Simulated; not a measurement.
# BN with one N vacancy: an atom moving towards a vacancy, part 3 of 4

How does the energy of BN with one N vacancy (15 atoms in the cell, cell charge +3) change over two coordinates at once? A grid of runs gives the map.

DFT PBE, scalar-relativistic, plane waves, PAW.

## 7. The run at (0.125, −0.700 Å)

input.yaml

```yaml
crystal:
  lattice:
    - [-1.2770455854, -2.2119078376, -4.2240394007]
    - [-1.2770455854, -2.2119078376, 4.2240394007]
    - [-2.5540911709, 4.423815675, 0.0]
  atoms:
    - { symbol: B, position: [0.666752699, 0.6665806343, 0.8333333333] }
    - { symbol: B, position: [0.666752699, 0.6665806343, 0.3333333333] }
    - { symbol: B, position: [0.166752699, 0.1665806343, 0.8333333333] }
    - { symbol: B, position: [0.166752699, 0.1665806343, 0.3333333333] }
    - { symbol: B, position: [0.0834193657, 0.583247301, 0.1666666667] }
    - { symbol: B, position: [0.0834193657, 0.583247301, 0.6666666667] }
    - { symbol: B, position: [0.5834193657, 0.083247301, 0.1666666667] }
    - { symbol: B, position: [0.5834193657, 0.083247301, 0.6666666667] }
    - { symbol: "N", position: [1.0123150752, 0.6374871399, 0.4749505538] }
    - { symbol: "N", position: [0.3540806343, 0.979252699, 0.8333333333] }
    - { symbol: "N", position: [0.3540806343, 0.979252699, 0.3333333333] }
    - { symbol: "N", position: [0.270747301, 0.3959193657, 0.1666666667] }
    - { symbol: "N", position: [0.270747301, 0.3959193657, 0.6666666667] }
    - { symbol: "N", position: [0.770747301, 0.8959193657, 0.1666666667] }
    - { symbol: "N", position: [0.770747301, 0.8959193657, 0.6666666667] }
total_charge: 3
basis:
  ecutwfc: 420
kpoints:
  mp_grid: { grid: [6, 6, 6] }
hamiltonian:
  xc: pbe
  pseudopotentials: { kind: paw, paw: { folder: soft_1 } }
scf:
  occupations: { method: gaussian, width: 0.05 }
output:
  forces: true
  stress: true
  eigenvalues: true
  write_density: true
  write_potential: true
  elf: true
  volumetric_format: npy
```

Run with:

```console
dft run input.yaml --threads 4 --pin off --max-ram 8192MiB --backend cpu --events-out ev --progress --plain --runs-dir out
```

Log:

```text
[... 33 lines left out ...]
SCF 1 converged in 8 iterations: F = -3969.950758 eV  dr2 = 5.19e-8
SCF converged after 8 iterations
Free energy (F): -3969.950758 eV
Harris-Foulkes:  -3969.950758 eV  (|F-HF|=1.81e-8)
Internal energy: -3969.947752 eV  (E = F + TS)
E sigma→0 (E₀):  -3969.949255 eV
Entropy (-TS):   -0.003006 eV (-0.200 meV/atom)
Fermi energy:    9.505196 eV
--- Per-component energies (eV) ---
  E_band       = 119.109956
  E_kinetic    = 1251.264694
  E_local      = -1409.326037  (includes V_loc(G=0)·N_el)
  E_nonlocal   = 305.366043
  E_hartree    = 462.653036
  E_xc         = -644.165635
  E_vxc        = -791.654368  (∫ρ·V_xc dr)
  E_paw        = -1520.592721  (= ΣΔE_a)
  E_vpaw       = -161.853828  (= ΣTr[D̂ρ^β])
  E_aug_tail   = 0.006194  (compensation charges beyond the density's cutoff)
  E_ewald      = -2415.153325
  E_smearing   = -0.003006  (= −TS)
  E_closure    = -0.000000  (closes the sum)
  E_deformation_potential = 58.272820  (in the stress; not in F)
  Σ components = -3969.950758   (vs F -3969.950758, Δ=0.00e0)
--- Forces (eV/Å), atoms counted from 1 ---
  atom   1  B     -0.13964701     0.34589861     3.72771803
  atom   2  B     -2.23527328    -0.41844972     1.96974636
  atom   3  B     -0.18493571     0.05281335     1.13773122
  atom   4  B      0.04909748     0.03874141     0.45098881
  atom   5  B     -3.27891269     0.46278872    -1.94815417
  atom   6  B    -13.72316488    19.69238379   -17.33843134
  atom   7  B      2.72264562     2.85081523    -2.86231034
  atom   8  B      1.47478803     1.03800716    -1.94569329
  atom   9  N     21.39750748   -19.63974947    14.81262497
  atom  10  N     -3.13287476    -2.01301814     2.32705341
  atom  11  N     -1.64729627    -3.05868196     1.06955808
  atom  12  N      0.41075097    -0.07013450    -0.22112741
  atom  13  N     -0.54818701     0.90036271    -1.35519946
  atom  14  N     -0.20084215    -0.57828007    -0.18509566
  atom  15  N     -0.96370254     0.39672126     0.36050856
  max |Σ_I F_I| component: 2.18e-4 eV/Å
--- Stress (GPa, compression-positive) ---
       33.146164     -15.217506       5.280518
      -15.217512      56.177835     -21.048334
        5.280515     -21.048338      29.300590
  P = ⅓ Tr σ = 39.5415 GPa (395.415 kbar)
--- Band table (eV; the first three rows and the last of 112) ---
  k-point 0: bands = ["-10.4466", "-7.3341", "-5.6879", "-5.5216", "-4.8201", "-4.7837", "-4.6004", "-0.3314", "0.3177", "0.7608", "1.0140", "1.4040", "1.4351", "2.3923", "4.1696", "4.8815", "5.2551", "5.9222", "6.1665", "6.8453", "6.9527", "7.0430", "7.3095", "7.8885", "7.9408", "8.6600", "9.4934", "9.6540", "10.5840", "12.3217", "14.4191", "15.5189", "15.9942", "16.4477", "17.3472", "17.8135", "18.0161", "18.6164", "18.9952", "19.4511", "19.9836", "20.1026", "20.3047"]
  k-point 1: bands = ["-10.3634", "-7.4562", "-5.9731", "-5.4079", "-4.8611", "-4.8136", "-4.5682", "-0.1721", "0.3445", "0.9888", "1.2477", "1.6340", "1.7350", "2.6296", "3.5031", "4.9560", "5.4880", "5.9014", "6.2143", "6.4847", "6.6131", "6.8474", "7.2281", "7.7952", "7.9998", "8.6209", "8.9724", "9.3498", "10.1651", "13.0539", "14.4662", "15.2440", "15.6435", "16.8206", "17.5384", "18.1543", "18.3804", "18.7335", "19.2252", "19.5479", "20.1056", "20.3651", "20.5338"]
  k-point 2: bands = ["-10.1655", "-7.7926", "-6.1989", "-5.2821", "-4.9378", "-4.8786", "-4.6956", "0.2511", "0.4732", "1.5652", "1.7079", "2.1586", "2.2558", "2.6837", "3.8113", "4.4894", "4.9767", "5.1535", "5.4728", "6.2893", "6.6398", "7.0490", "7.2722", "7.4523", "7.6881", "8.2517", "8.5308", "9.0673", "9.7379", "13.3079", "14.7859", "15.0269", "15.3154", "17.0442", "17.8676", "18.6722", "18.9270", "19.2774", "19.7055", "20.2475", "20.3668", "20.6250", "21.0556"]
  k-point 111: bands = ["-9.7734", "-6.9329", "-6.8215", "-6.7677", "-6.0927", "-4.8993", "-3.8874", "0.9400", "1.2711", "2.4619", "2.5968", "2.7859", "3.1148", "3.5300", "3.9156", "4.0354", "4.6203", "5.1203", "5.4643", "5.7106", "6.0800", "6.3175", "6.4388", "6.6325", "7.7396", "8.0819", "8.2817", "8.9762", "9.4911", "13.0167", "13.2733", "14.3353", "14.8385", "16.4665", "17.1618", "18.4644", "18.9501", "19.0494", "19.5798", "20.3538", "20.8474", "22.0200", "22.0332"]
```

It took 9.8 s on 4 threads of Intel Xeon 6975P-C (Granite Rapids), shared host; peak memory 0.64 GiB.

Density in a lattice plane of the grid's cell (edges 4.94 and 4.94 Å, at 0.167 of the third edge), which holds B and N.

Ten even steps from ' ' (0.12 e/Å³) to '@' (3.45 e/Å³):
```
..        ....::::::..........::==##%%@@@@##==::
        ....::::::....    ....--**@@@@@@@@**::..
        ..::::::....        ..--##@@@@%%**--..  
      ....::::..            ..--**####++::..    
    ....::....              ..::====--::..      
    ..........              ....::::..          
  ............              ......              
..      ....................                    
..    ..::::::------::......                  ..
......::--==++****++--::..                    ..
......::==##@@@@@@##==::..                      
  ....--**@@@@@@%%**--..                        
    ..--**@@@@@@**--..                          
    ..--**####++--..                            
    ..::====--::..                              
    ....::::..                                  
    ......              ....      ..            
..                    ......  ..................
....              ..............::::::------::..
..            ......::........::--==++****++==::
```
Columns run along the first of these edges and rows up along the second, over one cell in 24 and 20 even steps from the bottom left corner. Atoms in the plane (fractional): B at (0.08, 0.58), B at (0.58, 0.08), N at (0.27, 0.40), N at (0.77, 0.90).

ELF in the same plane.

Ten even steps from ' ' (0.01) to '@' (0.91):
```
++::::--==++**####%%##++----**@@@@%%++--==%%@@%%
--..::==++**########**==--==##@@%%++....==##%%**
....::++####%%####++--::::==##%%##==::==**##**--
  ..==##%%@@%%##++--..  ::==##%%%%########++::  
..--**%%@@@@##++--..    ..==##%%@@@@%%##++::    
::==++**##**++--....    ..--**%%%%%%##==::    ..
--::....::--==----::::::::--++****++==::    ..::
..      ::++####****++++========--::..  ....----
..    --##@@@@%%%%%%%%####++==--::......::--==--
::..==%%@@@@%%####%%@@%%%%**==::......::--++++==
--++%%@@@@%%++--==##%%%%##++--........::==++++==
==**%%@@%%==..  --##%%##++::........::--========
--++##%%##==::==**##**==::......::::::----::::::
::==**%%%%########++--..  ..::::--------::......
..==##%%@@@@%%##==::    ..::------==----..      
..--**%%@@%%**==..    ..------::::--==--::..    
::--==****++--..  ..::--==::..  ..==****==--::::
==--------::::..::--++++--..    --##%%##****++++
**==::::::::----==**##**--    --%%@@@@%%##%%%%%%
##==::::--==++++**##%%**--..--%%@@@@@@####%%@@@@
```
Columns run along the first of these edges and rows up along the second, over one cell in 24 and 20 even steps from the bottom left corner. Atoms in the plane (fractional): B at (0.08, 0.58), B at (0.58, 0.08), N at (0.27, 0.40), N at (0.77, 0.90).

Both are smooth fields of the valence electrons: close to the nuclei they are not physical.

The highest ELF values outside the cores: 0.94 on the B–N line, 0.7 Å from B; 0.91 between the atoms, 0.6 Å from B.

## 8. Grid point (0.625, 0.000 Å)

Edit input.yaml of step 7 so:

```diff
@@ -14,3 +14,3 @@
     - { symbol: B, position: [0.5834193657, 0.083247301, 0.6666666667] }
-    - { symbol: "N", position: [1.0123150752, 0.6374871399, 0.4749505538] }
+    - { symbol: "N", position: [0.8540806343, 0.479252699, 0.6458333333] }
     - { symbol: "N", position: [0.3540806343, 0.979252699, 0.8333333333] }
```

Run with:

```console
dft run input.yaml --threads 4 --pin off --max-ram 8192MiB --backend cpu --events-out ev --progress --plain --runs-dir out
```

Log:

```text
[... 36 lines left out ...]
SCF 1 converged in 10 iterations: F = -3964.929201 eV  dr2 = 9.13e-9
SCF converged after 10 iterations
Free energy (F): -3964.929201 eV
Harris-Foulkes:  -3964.929201 eV  (|F-HF|=2.04e-9)
Internal energy: -3964.927417 eV  (E = F + TS)
E sigma→0 (E₀):  -3964.928309 eV
Entropy (-TS):   -0.001783 eV (-0.119 meV/atom)
Fermi energy:    9.457339 eV
--- Per-component energies (eV) ---
  E_band       = 121.910438
  E_kinetic    = 1256.049846
  E_local      = -1389.056194  (includes V_loc(G=0)·N_el)
  E_nonlocal   = 311.697878
  E_hartree    = 450.081342
  E_xc         = -644.823411
  E_vxc        = -792.264807  (∫ρ·V_xc dr)
  E_paw        = -1523.069497  (= ΣΔE_a)
  E_vpaw       = -164.685255  (= ΣTr[D̂ρ^β])
  E_aug_tail   = 0.006165  (compensation charges beyond the density's cutoff)
  E_ewald      = -2425.813546
  E_smearing   = -0.001783  (= −TS)
  E_closure    = 0.000000  (closes the sum)
  E_deformation_potential = 58.272820  (in the stress; not in F)
  Σ components = -3964.929201   (vs F -3964.929201, Δ=0.00e0)
--- Forces (eV/Å), atoms counted from 1 ---
  atom   1  B      1.60830754    -1.46513752     2.43265263
  atom   2  B     -0.72109549     0.13595825     4.80723823
  atom   3  B      0.69541313     0.11214601     0.62469466
  atom   4  B     -0.23632519     0.32776842     0.41479367
  atom   5  B     -2.89892610    -1.75428548    -3.19706961
  atom   6  B    -32.48205670   -42.03285634   -37.13025106
  atom   7  B      3.73313659     1.63696543    -1.62240201
  atom   8  B      2.29749397    -0.42678279    -1.21620552
  atom   9  N     29.98717882    46.66650175    35.53229275
  atom  10  N     -3.57526580    -2.45691037     0.95228371
  atom  11  N      2.65032207     0.93435380     0.92576067
  atom  12  N      0.49562193     0.27748734     0.80919043
  atom  13  N     -0.57365960    -0.86497500    -1.62294149
  atom  14  N     -0.41839231    -0.09900776    -1.93593878
  atom  15  N     -0.56172127    -0.99121888     0.22591806
  max |Σ_I F_I| component: 3.16e-5 eV/Å
--- Stress (GPa, compression-positive) ---
       54.029685      34.934159      31.064077
       34.934159      66.412212      36.338639
       31.064076      36.338643      48.127081
  P = ⅓ Tr σ = 56.1897 GPa (561.897 kbar)
--- Band table (eV; the first three rows and the last of 112) ---
  k-point 0: bands = ["-9.5451", "-6.7884", "-5.6564", "-5.6040", "-5.1143", "-4.7612", "-4.5198", "0.0071", "0.7587", "0.8375", "0.9578", "1.0476", "1.4054", "3.5136", "3.7499", "4.0532", "5.1638", "6.0290", "6.3262", "6.7543", "6.9275", "7.1568", "7.2609", "7.3818", "8.1718", "8.5841", "9.4614", "9.5873", "10.2683", "13.3184", "13.6077", "15.0503", "16.3417", "16.5095", "17.5372", "17.8361", "18.0125", "18.5220", "19.0404", "19.1250", "19.4663", "19.9798", "20.4195"]
  k-point 1: bands = ["-9.4177", "-6.9708", "-5.8531", "-5.5739", "-5.1478", "-4.8009", "-4.5211", "0.1430", "0.9623", "1.0513", "1.2012", "1.2757", "1.7045", "3.1466", "3.4124", "4.6641", "5.1533", "5.9395", "6.3133", "6.4401", "6.6657", "6.8115", "7.2606", "7.3520", "7.9901", "8.5932", "8.9927", "9.4021", "10.3040", "13.2591", "13.5620", "14.9732", "16.2302", "16.4861", "17.8486", "18.1003", "18.4170", "18.5845", "19.0856", "19.5134", "19.7907", "20.1049", "20.7444"]
  k-point 2: bands = ["-9.0595", "-7.5357", "-6.0518", "-5.4098", "-5.2112", "-4.8748", "-4.7043", "0.5047", "0.9525", "1.5146", "1.8258", "2.2659", "2.3499", "2.5436", "3.6990", "4.6977", "5.0813", "5.1918", "5.4144", "5.9493", "6.4535", "6.8489", "7.1469", "7.4976", "7.6960", "7.9539", "8.7197", "9.2268", "10.3477", "12.3998", "14.0745", "14.7523", "16.0206", "16.3205", "18.2479", "18.6060", "18.9301", "19.2998", "19.4431", "20.1941", "20.3437", "20.6602", "21.0482"]
  k-point 111: bands = ["-7.9462", "-7.0972", "-6.8541", "-6.7661", "-6.4234", "-4.9595", "-4.2085", "0.7111", "1.8269", "2.6647", "2.9668", "3.2220", "3.4118", "3.6259", "4.0215", "4.6477", "4.8913", "5.0725", "5.2631", "5.5866", "5.7646", "5.9934", "6.4724", "6.5700", "7.1281", "7.7476", "8.1130", "8.4195", "10.4925", "11.2650", "12.6894", "14.0688", "15.4578", "16.1341", "17.7552", "18.4327", "18.6882", "19.3181", "19.7385", "20.3635", "21.5368", "22.0285", "22.0728"]
```

Wall time 11 s (4 threads of Intel Xeon 6975P-C (Granite Rapids), shared host); peak memory 0.69 GiB.

Density in a lattice plane of the grid's cell (edges 4.94 and 4.94 Å, at 0.646 of the third edge), which holds B and N.

Values in e/Å³, 12 rows by 12 columns:
```
0.31 0.20 0.32 0.56 0.63 0.51 0.43 0.76 2.12 3.33 3.20 1.13
0.17 0.23 0.48 0.62 0.43 0.24 0.26 0.81 2.67 3.29 1.87 0.46
0.25 0.42 0.60 0.48 0.22 0.12 0.22 0.71 1.57 1.33 0.50 0.22
1.00 0.70 0.68 0.41 0.22 0.18 0.27 0.49 0.58 0.42 0.41 0.72
2.51 0.59 0.78 0.63 0.58 0.52 0.42 0.35 0.35 0.63 1.73 3.28
2.38 0.80 1.09 1.77 2.03 1.17 0.51 0.29 0.50 1.88 3.29 5.67
0.94 0.75 1.98 3.27 3.08 1.14 0.34 0.25 0.73 2.57 3.13 2.70
0.31 0.75 2.64 3.33 1.83 0.47 0.17 0.24 0.67 1.33 1.19 0.56
0.21 0.70 1.60 1.35 0.49 0.17 0.16 0.32 0.54 0.54 0.30 0.15
0.26 0.49 0.59 0.34 0.17 0.18 0.36 0.48 0.50 0.38 0.22 0.17
0.41 0.34 0.25 0.19 0.23 0.43 0.60 0.39 0.68 0.63 0.56 0.50
0.49 0.25 0.22 0.31 0.49 0.67 0.58 0.68 1.13 1.76 2.01 1.17
```
Columns run along the first of these edges and rows up along the second, over one cell in 12 and 12 even steps from the bottom left corner. Atoms in the plane (fractional): B at (0.08, 0.58), B at (0.58, 0.08), N at (0.85, 0.48), N at (0.27, 0.40), N at (0.77, 0.90).

ELF in the same plane.

Ten even steps from ' ' (0.00) to '@' (0.90):
```
++::..::--++++****##**==::--##@@@@%%++==++%%@@%%
::....--++****####**++----++%%@@%%++..::++%%%%**
    ..--++**####**==--::::++##%%**--::==**##++::
    ::==**####**==::....::++##%%##****####==::  
..::--++####**==::      ::==##%%%%%%##**--..  ..
++==--==++**++--..      ::==**####**==::....--==
%%==....::====--::::....::--==++==--::::==++##%%
%%::    ::******++++====------::::::==**####%%@@
##..  ::**@@%%%%########++--::::--**%%%%**++##@@
##::::**@@@@%%####%%%%%%**--::--**%%@@**::::##@@
##--++%%@@%%++==++%%%%##++::::++%%@@%%==..--%%@@
++==**%%%%==....++##%%**--..::++%%@@%%**++##@@%%
::--**%%**--::--**##++--....::++%%@@@@%%%%####==
..==##%%##********++::..  ..::++##%%%%%%**++--..
..==##%%@@%%%%**==::      ..--++**####++--..    
..==##%%%%%%**--..    ..::::::--======::..      
::--++****==::..    ..::::::....::--==--::::....
----------::......::----::      --**##**++++====
++--::::::..::::--==++==..    --##@@@@%%######**
**--::::::--====++****==..  --%%@@@@@@####%%%%%%
```
Columns run along the first of these edges and rows up along the second, over one cell in 24 and 20 even steps from the bottom left corner. Atoms in the plane (fractional): B at (0.08, 0.58), B at (0.58, 0.08), N at (0.85, 0.48), N at (0.27, 0.40), N at (0.77, 0.90).

Both are smooth fields of the valence electrons: close to the nuclei they are not physical.

Maxima of ELF outside the ion cores: 0.93 on the B–N line, 0.7 Å from B; 0.92 between the atoms, 0.6 Å from B.

## 9. Point (0.125, −0.350 Å)

Edit input.yaml of step 8 so:

```diff
@@ -14,3 +14,3 @@
     - { symbol: B, position: [0.5834193657, 0.083247301, 0.6666666667] }
-    - { symbol: "N", position: [0.8540806343, 0.479252699, 0.6458333333] }
+    - { symbol: "N", position: [0.9331978548, 0.5583699194, 0.4353919436] }
     - { symbol: "N", position: [0.3540806343, 0.979252699, 0.8333333333] }
```

Run with:

```console
dft run input.yaml --threads 4 --pin off --max-ram 8192MiB --backend cpu --events-out ev --progress --plain --runs-dir out
```

Log (excerpt; [...] marks lines left out):

```text
[...]
SCF converged after 10 iterations
Free energy (F): -3973.839963 eV
[...]
E sigma→0 (E₀):  -3973.837959 eV
Entropy (-TS):   -0.004008 eV (-0.267 meV/atom)
Fermi energy:    9.126436 eV
[...]
--- Forces (eV/Å), atoms counted from 1 ---
  atom   1  B      0.02641527     0.33528198     4.05581479
  atom   2  B     -1.50013090     0.17558103     0.48480312
  atom   3  B      0.30599447    -0.02652094    -0.12889595
[...]
  atom   5  B     -3.51363422     1.27884492    -2.05088485
  atom   6  B    -13.46659773     7.29027100   -10.74688352
  atom   7  B      1.32181183     1.48586978    -1.34393049
  atom   8  B      2.63946730     2.18742217    -1.51854727
[...]
--- Stress (GPa, compression-positive) ---
       37.833174     -13.966690       8.265287
      -13.966689      31.482617      -8.560628
        8.265280      -8.560631      23.973599
  P = ⅓ Tr σ = 31.0965 GPa (310.965 kbar)
--- Band table (eV; the first three rows and the last of 112) ---
[...]
```

Wall time 11 s (4 threads of Intel Xeon 6975P-C (Granite Rapids), shared host); peak memory 0.68 GiB.

## 10. The run at (0.500, 0.350 Å)

Edit input.yaml of step 9 so:

```diff
@@ -14,3 +14,3 @@
     - { symbol: B, position: [0.5834193657, 0.083247301, 0.6666666667] }
-    - { symbol: "N", position: [0.9331978548, 0.5583699194, 0.4353919436] }
+    - { symbol: "N", position: [0.7749634139, 0.4001354785, 0.5437747231] }
     - { symbol: "N", position: [0.3540806343, 0.979252699, 0.8333333333] }
```

Run with:

```console
dft run input.yaml --threads 4 --pin off --max-ram 8192MiB --backend cpu --events-out ev --progress --plain --runs-dir out
```

Log (excerpt; [...] marks lines left out):

```text
Warning: RAYON_NUM_THREADS=4 ignored (pool sized by the plan → 4); use --threads N
[...]
Pseudopotentials: kind: paw
Pseudopotential: B, paw, valence charge 3, recommended cutoff 420 eV (normal), <dir>
Pseudopotential: N, paw, valence charge 5, recommended cutoff 420 eV (normal), <dir>
Functional definition: PBE
[...]
Crystal: 15 atoms, lattice volume = 95.453 Å³
[...]
  atom   5  B     -2.53369334    -1.52142576    -4.26329950
  atom   6  B    -11.33806273    -6.50749197    -9.74527791
  atom   7  B      1.68551085     1.97680094    -1.63572604
  atom   8  B      2.20068015     0.50399831    -2.05106724
[...]
--- Stress (GPa, compression-positive) ---
       46.036929      15.162499      11.762721
       15.162491      29.231083       6.965022
       11.762724       6.965025      24.745421
  P = ⅓ Tr σ = 33.3378 GPa (333.378 kbar)
--- Band table (eV; the first three rows and the last of 112) ---
[...]
```

Run time: 11 s. Hardware: 4 threads of Intel Xeon 6975P-C (Granite Rapids), shared host; peak memory 0.67 GiB.

[end of part 3 of 4]
